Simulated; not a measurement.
# SiNi: relaxing cell and atoms

Aim: for SiNi, one run (relaxing cell and atoms).

Computed with an electronic-structure code (DFT PBEsol, scalar-relativistic, plane waves, PAW, unless a step's input says otherwise).

## (1) The system as given

The structure is orthorhombic, space group Pnma (No. 62). Conventional cell: a = 5.173 Å, b = 3.338 Å, c = 5.605 Å, α = 90.00°, β = 90.00°, γ = 90.00°. Around Si (site symmetry m) lie 6 Ni at 2.28 to 2.40 Å. Ni (site symmetry m) has 6 Si at 2.28 to 2.40 Å as nearest neighbours.

Coordinates:

```xyz
8
Lattice="5.1731 0.0000 0.0000 0.0000 3.3381 0.0000 0.0000 0.0000 5.6049" Properties=species:S:1:pos:R:3 pbc="T T T"
Si    1.6620    2.5036    0.4624
Si    0.9245    0.8345    3.2649
Si    4.2486    2.5036    2.3400
Si    3.5111    0.8345    5.1425
Ni    0.0403    0.8345    1.0510
Ni    2.5463    2.5036    3.8535
Ni    2.6268    0.8345    1.7514
Ni    5.1328    2.5036    4.5539
```

The structure rests on an entry of the Crystallography Open Database; cell or positions may have been set otherwise for this series.

## (2) Relaxing cell and atoms: SiNi, no spin

File input.yaml:

```yaml
crystal:
  lattice:
    - [5.1731, 0.0, 0.0]
    - [0.0, 3.3381, 0.0]
    - [0.0, 0.0, 5.6049]
  atoms:
    - { symbol: Si, position: [0.32128, 0.75, 0.0825] }
    - { symbol: Si, position: [0.17872, 0.25, 0.5825] }
    - { symbol: Si, position: [0.82128, 0.75, 0.4175] }
    - { symbol: Si, position: [0.67872, 0.25, 0.9175] }
    - { symbol: Ni, position: [0.00779, 0.25, 0.18752] }
    - { symbol: Ni, position: [0.49221, 0.75, 0.68752] }
    - { symbol: Ni, position: [0.50779, 0.25, 0.31248] }
    - { symbol: Ni, position: [0.99221, 0.75, 0.81248] }
scf:
  occupations: { method: gaussian, width: 0.05 }
output:
  forces: true
  stress: true
  eigenvalues: true
  write_density: true
  write_potential: true
  elf: true
  volumetric_format: npy
kpoints:
  mp_grid: { grid: [12, 18, 12] }
hamiltonian:
  xc: pbesol
relax:
  f_tol: 0.005
  adjacent_minimum: "off"
  cell: { stress_tol: 0.02 }
```

On the command line:

```console
> dft run input.yaml --threads 8 --pin off --max-ram 14336MiB --backend cpu --events-out ev --progress --plain --runs-dir out
```

Log:

```text
Warning: RAYON_NUM_THREADS=8 ignored (pool sized by the plan → 8); use --threads N
Engine: dft, x86_64-unknown-linux-gnu
Pseudopotentials: kind: paw
Pseudopotential: Si, paw, valence charge 4, recommended cutoff 420 eV (normal), Si.paw
Pseudopotential: Ni, paw, valence charge 18, recommended cutoff 420 eV (normal), Ni.paw
Functional definition: PBEsol
  exchange = pbesol_x
  correlation = pbesol_c
Crystal: 8 atoms, lattice volume = 96.787 Å³
Basis set: ecut = 420 eV, 1905 PW (Γ), exchange–correlation on 72×48×80 points (8 copies of the dense FFT grid, shifted against one another)
Bands: 53, of which v1, the nominal top of the filled ones, is band 44 counted from 1 (43 counted from 0)
Symmetry: 8 space group operations
Space group: Pnma (ITA 62), of the structure as read, at distance tolerance 4.6e-5 Å
k-points: 490 of 2592
Non-local potential: Si, projectors of the file, l = 0: 2, l = 1: 2, l = 2: 2
Non-local potential: Ni, projectors of the file, l = 0: 3, l = 1: 2, l = 2: 3, l = 3: 1
PAW form: soft (Blöchl's): semilocal exchange-correlation on the pseudo side does not see the compensation charge
PAW frozen core: Si, regenerated for the run's functional, and the local potential with it (the file was generated under x = pbe(κ = 0.804, μ = 0.2195149727645171), c = pbe(β = 0.06672455060314922))
PAW frozen core: Ni, regenerated for the run's functional, and the local potential with it (the file was generated under x = pbe(κ = 0.804, μ = 0.2195149727645171), c = pbe(β = 0.06672455060314922))
PAW one-centre angular grid: Si, 110 points (default); XC on 64 Gauss nodes
PAW one-centre angular grid: Ni, 590 points (default); XC on 64 Gauss nodes
Initial density: superposition of atomic densities (neutral atoms: chi_scale 0, normalization atom), corrected by the library's trained network
Initial wavefunctions: pseudopotential atomic-orbital guess
Functional: x = pbesol(κ = 0.804, μ = 0.12345679012345678), c = pbesol(β = 0.046)
SCF iter   1: F=—  HF=-25710.574138 eV  |F-HF|=—  |Δ(HF+E_count)|=         —  Δρ=1.59e-2  dr2=1.29e-1  ethr=1.77e-3  ⟨swp⟩=6.7  Hψ=99995  notcnv=0  defer=111
preconditioner: auto → Kerker (q_TF=auto, 2.685 Å⁻¹)  [metal: Δε(μ)=0.000 eV  Ē_g=7.041 eV  σ=0.050 eV  W_gap=0.00  n_scr=38 (ndim 8)  ℏωp=28.2 eV  f_vac=0.000  D(μ)=2.23/eV (n_scr^D=10)]
SCF iter   2: F=—  HF=-25710.554490 eV  |F-HF|=—  |Δ(HF+E_count)|=   1.96e-2  Δρ=3.57e-3  dr2=6.25e-3  ethr=1.47e-4  ⟨swp⟩=2.8  Hψ=51950  notcnv=0  defer=1518
SCF iter   3: F=—  HF=-25710.553587 eV  |F-HF|=—  |Δ(HF+E_count)|=   9.03e-4  Δρ=1.05e-3  dr2=6.23e-4  ethr=7.11e-6  ⟨swp⟩=1.3  Hψ=27215  notcnv=0  defer=1518
SCF iter   4: F=—  HF=-25710.553414 eV  |F-HF|=—  |Δ(HF+E_count)|=   1.74e-4  Δρ=2.16e-4  dr2=4.21e-5  ethr=7.08e-7  ⟨swp⟩=2.0  Hψ=35964  notcnv=0  defer=1518
SCF iter   5: F=—  HF=-25710.553402 eV  |F-HF|=—  |Δ(HF+E_count)|=   1.12e-5  Δρ=4.78e-5  dr2=2.54e-6  ethr=4.79e-8  ⟨swp⟩=2.3  Hψ=37745  notcnv=0  defer=1518
SCF iter   6: F=—  HF=-25710.553402 eV  |F-HF|=—  |Δ(HF+E_count)|=   5.17e-7  Δρ=1.70e-5  dr2=1.89e-7  ethr=2.89e-9  ⟨swp⟩=2.0  Hψ=38886  notcnv=0  defer=1518
SCF iter   7: F=-25710.553402 eV  HF=-25710.553402 eV  |F-HF|=4.45e-9  |Δ(HF+E_count)|=   2.36e-9  Δρ=3.80e-6  dr2=1.24e-8  ethr=1.14e-10  ⟨swp⟩=12.7  Hψ=177238  notcnv=0
SCF 1 converged in 7 iterations: F = -25710.553402 eV  dr2 = 1.24e-8
relax step   1: F+E_penalty+E_count = -25710.55340196 eV  Δ(F+E_penalty+E_count) = +0.000e0 eV  max|allowed force component| = 7.905e-2 eV/Å  Δτ_max = 0.0000 Å  P = -4.308 GPa  Ω = 96.787 Å³  (7 SCF iters, dr2 threshold 1.00e-7 eV, accepted)
[... from here on, the SCF cycles and remarks between the steps are left out ...]
relax step   2: F+E_penalty+E_count = -25710.58203549 eV  Δ(F+E_penalty+E_count) = -2.863e-2 eV  max|allowed force component| = 4.883e-2 eV/Å  Δτ_max = 0.0061 Å  P = -1.911 GPa  Ω = 95.444 Å³  energy of the carried Pulay correction = +4.268e-4 eV  (6 SCF iters, dr2 threshold 8.00e-7 eV, accepted)
relax step   3: F+E_penalty+E_count = -25710.59136638 eV  Δ(F+E_penalty+E_count) = -9.331e-3 eV  max|allowed force component| = 2.908e-2 eV/Å  Δτ_max = 0.0105 Å  P = +0.239 GPa  Ω = 94.313 Å³  energy of the carried Pulay correction = +7.910e-4 eV  (6 SCF iters, dr2 threshold 8.00e-7 eV, accepted)
relax step   4: F+E_penalty+E_count = -25710.59177510 eV  Δ(F+E_penalty+E_count) = -4.087e-4 eV  max|allowed force component| = 4.272e-2 eV/Å  Δτ_max = 0.0115 Å  P = -0.025 GPa  Ω = 94.411 Å³  energy of the carried Pulay correction = +7.594e-4 eV  (6 SCF iters, dr2 threshold 3.79e-7 eV, accepted)
relax step   5: F+E_penalty+E_count = -25710.59227773 eV  Δ(F+E_penalty+E_count) = -5.026e-4 eV  max|allowed force component| = 6.384e-3 eV/Å  Δτ_max = 0.0028 Å  P = +0.007 GPa  Ω = 94.396 Å³  energy of the carried Pulay correction = +7.643e-4 eV  (6 SCF iters, dr2 threshold 2.44e-7 eV, accepted)
relax step   6: F+E_penalty+E_count = -25710.59229148 eV  Δ(F+E_penalty+E_count) = -1.376e-5 eV  max|allowed force component| = 8.285e-3 eV/Å  Δτ_max = 0.0015 Å  P = +0.015 GPa  Ω = 94.405 Å³  energy of the carried Pulay correction = +7.614e-4 eV  (6 SCF iters, dr2 threshold 4.57e-9 eV, accepted)
relax step   7: F+E_penalty+E_count = -25710.59230373 eV  Δ(F+E_penalty+E_count) = -1.225e-5 eV  max|allowed force component| = 6.622e-4 eV/Å  Δτ_max = 0.0007 Å  P = +0.000 GPa  Ω = 94.405 Å³  energy of the carried Pulay correction = +7.613e-4 eV  (6 SCF iters, dr2 threshold 4.29e-9 eV, accepted)
relax step   8: F+E_penalty+E_count = -25710.59161539 eV  Δ(F+E_penalty+E_count) = +6.883e-4 eV  max|allowed force component| = 7.133e-4 eV/Å  Δτ_max = 0.0000 Å  P = -0.002 GPa  Ω = 94.405 Å³  stress off target by 1.19e-2 GPa  SCF on the basis re-selected at this cell (its energy is not comparable with the rows above)  (6 SCF iters)
basis re-selected at this cell: Δ(F+E_penalty+E_count) = +6.883e-4 eV, ΔP = -0.002 GPa vs the last step (what re-selecting the basis moved, of the pressure what is left beyond the Pulay correction that the steps carried, after the strain that the cell walked since its last selection, with what the two solves' SCF thresholds leave and, on support functions, any second-order correction that the steps lacked; it is no measure of the basis error at this ecutwfc). This SCF's stress stands 1.19e-2 GPa from its target on what of the cell is left free (relax.cell.stress_tol is 2.00e-2 GPa) and its largest allowed force component is 7.13e-4 eV/Å (relax.f_tol is 5.00e-3 eV/Å): within both
SCF converged after 6 iterations
Free energy (F): -25710.591615 eV
Harris-Foulkes:  -25710.591615 eV  (|F-HF|=1.09e-11)
Internal energy: -25710.589212 eV  (E = F + TS)
E sigma→0 (E₀):  -25710.590413 eV
Entropy (-TS):   -0.002404 eV (-0.300 meV/atom)
Fermi energy:    15.082397 eV
--- Per-component energies (eV) ---
  E_band       = -1273.175916
  E_kinetic    = 1316.208156
  E_local      = -17712.109222  (includes V_loc(G=0)·N_el)
  E_nonlocal   = 2639.674945
  E_hartree    = 7611.929192
  E_xc         = -568.575475
  E_vxc        = -640.439383  (∫ρ·V_xc dr)
  E_paw        = -8372.893848  (= ΣΔE_a)
  E_vpaw       = -2100.371011  (= ΣTr[D̂ρ^β])
  E_aug_tail   = 0.002173  (compensation charges beyond the density's cutoff)
  E_ewald      = -10625.740531
  E_core_change = 0.915398  (= ΣΔE_core)
  E_smearing   = -0.002404  (= −TS)
  E_closure    = -0.000000  (closes the sum)
  Σ components = -25710.591615   (vs F -25710.591615, Δ=0.00e0)
--- Forces (eV/Å), atoms counted from 1 ---
  atom   1  Si    -0.00053668     0.00000000     0.00025022
  atom   2  Si     0.00053668    -0.00000000     0.00025022
  atom   3  Si    -0.00053668     0.00000000    -0.00025022
  atom   4  Si     0.00053668    -0.00000000    -0.00025022
  atom   5  Ni     0.00031210    -0.00000000    -0.00071334
  atom   6  Ni    -0.00031210    -0.00000000    -0.00071334
  atom   7  Ni     0.00031210     0.00000000     0.00071334
  atom   8  Ni    -0.00031210     0.00000000     0.00071334
  max |Σ_I F_I| component: 3.47e-18 eV/Å
--- Stress (GPa, compression-positive) ---
       -0.011853      -0.000000      -0.000000
       -0.000000       0.002093       0.000000
       -0.000000       0.000000       0.004487
  P = ⅓ Tr σ = -0.0018 GPa (-0.018 kbar)
--- Band table (eV; the first three rows and the last of 490) ---
  k-point 0: bands = ["-88.5974", "-88.5928", "-88.5923", "-88.5877", "-49.2091", "-49.2026", "-49.1852", "-49.1721", "-49.1431", "-49.1399", "-49.1351", "-49.1294", "-49.1154", "-49.1097", "-49.0937", "-49.0902", "1.8485", "5.4018", "6.5501", "7.1743", "8.3644", "8.9269", "10.5057", "10.9050", "10.9569", "11.0660", "11.1277", "11.1401", "11.3498", "11.5993", "11.9074", "11.9482", "12.1970", "12.3618", "12.5643", "12.7193", "12.8159", "12.8542", "12.9337", "13.0612", "13.2947", "13.7617", "13.9320", "14.1516", "15.7354", "16.4845", "18.4497", "18.9165", "19.0882", "19.6802", "20.0915", "21.2159", "21.2773"]
[... 3 lines left out ...]
--- Relaxed structure (7 steps of the walk, 7 accepted, 1 SCFs on fresh bases) ---
  F+E_penalty+E_count = -25710.59161539 eV   max|allowed force component| = 7.133e-4 eV/Å   (the final SCF, on the basis selected at the relaxed cell)
  cell:  # Å, volume = 94.4048 Å³
    - [5.101513540091959, 1.0850158900499927e-33, 8.872515603594842e-18]
    - [8.401586301887206e-34, 3.3589207348002796, -1.0239207538842831e-33]
    - [9.613106784440419e-18, -1.7192335260914946e-33, 5.5092874637721705]
  atoms:
    - { symbol: Si, position: [0.3211984688878622, 0.75, 0.08704708413162873] }
    - { symbol: Si, position: [0.1788015311121378, 0.25, 0.5870470841316289] }
    - { symbol: Si, position: [0.8211984688878621, 0.75, 0.41295291586837135] }
    - { symbol: Si, position: [0.6788015311121379, 0.25, 0.9129529158683715] }
    - { symbol: Ni, position: [0.009389387048425624, 0.25, 0.18699266624921104] }
    - { symbol: Ni, position: [0.4906106129515745, 0.75, 0.6869926662492111] }
    - { symbol: Ni, position: [0.5093893870484255, 0.25, 0.31300733375078904] }
    - { symbol: Ni, position: [0.9906106129515744, 0.75, 0.8130073337507893] }
```

Run time: 2.1 min. Hardware: 8 threads of Intel Xeon Platinum 8375C at 2.90GHz (Ice Lake), shared host; peak memory 2 GiB.

The steps of the relaxation:

| step | energy from step 1 (eV/cell) | largest force component (eV/Å) | pressure (GPa) | volume (Å³) |
| --- | --- | --- | --- | --- |
| 1 | 0.0000 | 0.0791 | -4.31 | 96.79 |
| 2 | -0.0286 | 0.0488 | -1.91 | 95.44 |
| 3 | -0.0380 | 0.0291 | 0.24 | 94.31 |
| 4 | -0.0384 | 0.0427 | -0.02 | 94.41 |
| 5 | -0.0389 | 0.0064 | 0.01 | 94.40 |
| 6 | -0.0389 | 0.0083 | 0.02 | 94.40 |
| 7 | -0.0389 | 0.0007 | 0.00 | 94.40 |
| 8 | -0.0382 | 0.0007 | 0.00 | 94.40 |

Step 1 is the start. Step 8 repeats the geometry before it on a plane-wave basis chosen anew for that cell, so its energy need not be comparable with the rows above.

|  | before | after | change |
| --- | --- | --- | --- |
| a (Å) | 5.173 | 5.102 | -1.4 % |
| b (Å) | 3.338 | 3.359 | +0.6 % |
| c (Å) | 5.605 | 5.509 | -1.7 % |
| volume (Å³/atom) | 12.10 | 11.80 | -2.5 % |
| shortest distance (Å) | 2.278 | 2.264 | -0.6 % |
| space group (0.01 Å) | Pnma | Pnma | same |

Forces and stress were held to the start's 8 operations: a distortion of lower symmetry was not tested.

Density in a lattice plane of the grid's cell (edges 5.10 and 5.51 Å, at 0.250 of the third edge), which holds Si and Ni.

Ten even steps from '0' (0.07 e/Å³) to '9' (48.76 e/Å³):
```
0000000000000000000000
0000000000000000000000
0000000000000000000000
0000000000000000000000
0000000000000000000000
0000000000000000000000
0000000000000000000000
0000000000000000000000
0000000000000000000000
0000000000000000000000
0000000000000000000000
0000000000111000000000
0000000001475200000000
0000000001597200000000
3310000000233100000002
9720000000000000000015
7520000000000000000014
1100000000000000000001
0000000000000000000000
0000000000000000000000
```
Columns run along the first of these edges and rows up along the second, over one cell in 22 and 20 even steps from the bottom left corner. Atoms in the plane (fractional): Si at (0.18, 0.59), Si at (0.68, 0.91), Ni at (0.01, 0.19), Ni at (0.51, 0.31).

ELF in the same plane.

Ten even steps from ' ' (0.07) to '@' (0.70):
```
::::......        ::==**++----==--++@@@@##==
--::::..          ::++**++--==**--==%%@@##++
------::::..    ..::++####++----::==##%%**==
==++++++++==--::::--++##%%%%**====**##**++==
**##%%%%##**++++======**##%%%%##**++++======
##%%%%**====**##**++====++++++++==--::::--++
####++----::==##%%**==------::::..    ..::++
**++--==**--==%%@@##++--::::..          ::++
**++----==--++@@@@##==::::......        ::==
##%%##++==++%%@@%%++::..................--++
##@@@@@@%%@@@@%%++::::::::::::::::::::::--++
==**##%%@@@@##++----======--::::::----------
::::--==++**++::::==**%%##++--..::----::::::
----::::::----::::==##@@%%++--..::--::..::--
**++==::..::--::::--++**++==::..::--::::--++
@@%%++--..::--::..::------::::::----::::==##
%%##++--..::----::::::::::--==++**++::::==**
====--::::::----------==**##%%@@@@##++----==
::::::::::::::::::--++##@@@@@@%%@@@@%%++::::
..................--++##%%##++==++%%@@%%++::
```
Columns run along the first of these edges and rows up along the second, over one cell in 22 and 20 even steps from the bottom left corner. Atoms in the plane (fractional): Si at (0.18, 0.59), Si at (0.68, 0.91), Ni at (0.01, 0.19), Ni at (0.51, 0.31).

Both are smooth fields of the valence electrons: close to the nuclei they are not physical.

Maxima of ELF outside the ion cores: 0.76 on the Si–Ni line, 0.9 Å from Si; 0.71 beside Si, off the lines to its neighbours, 0.9 Å from Si.

## (3) Summary of results

```
step  volume (Å³/atom)  pressure (GPa)  energy (eV)  gap on the mesh (eV)     time
   2             11.80             0.0   -25710.590                  0.00  2.1 min
```

```
            quantity                                                                      value
relaxed cell, step 2  a = 5.102 Å, b = 3.359 Å, c = 5.509 Å, α = 90.00°, β = 90.00°, γ = 90.00°
```

In words: The final runs have no spin polarisation, so no magnetic state was tried and one may lie lower.
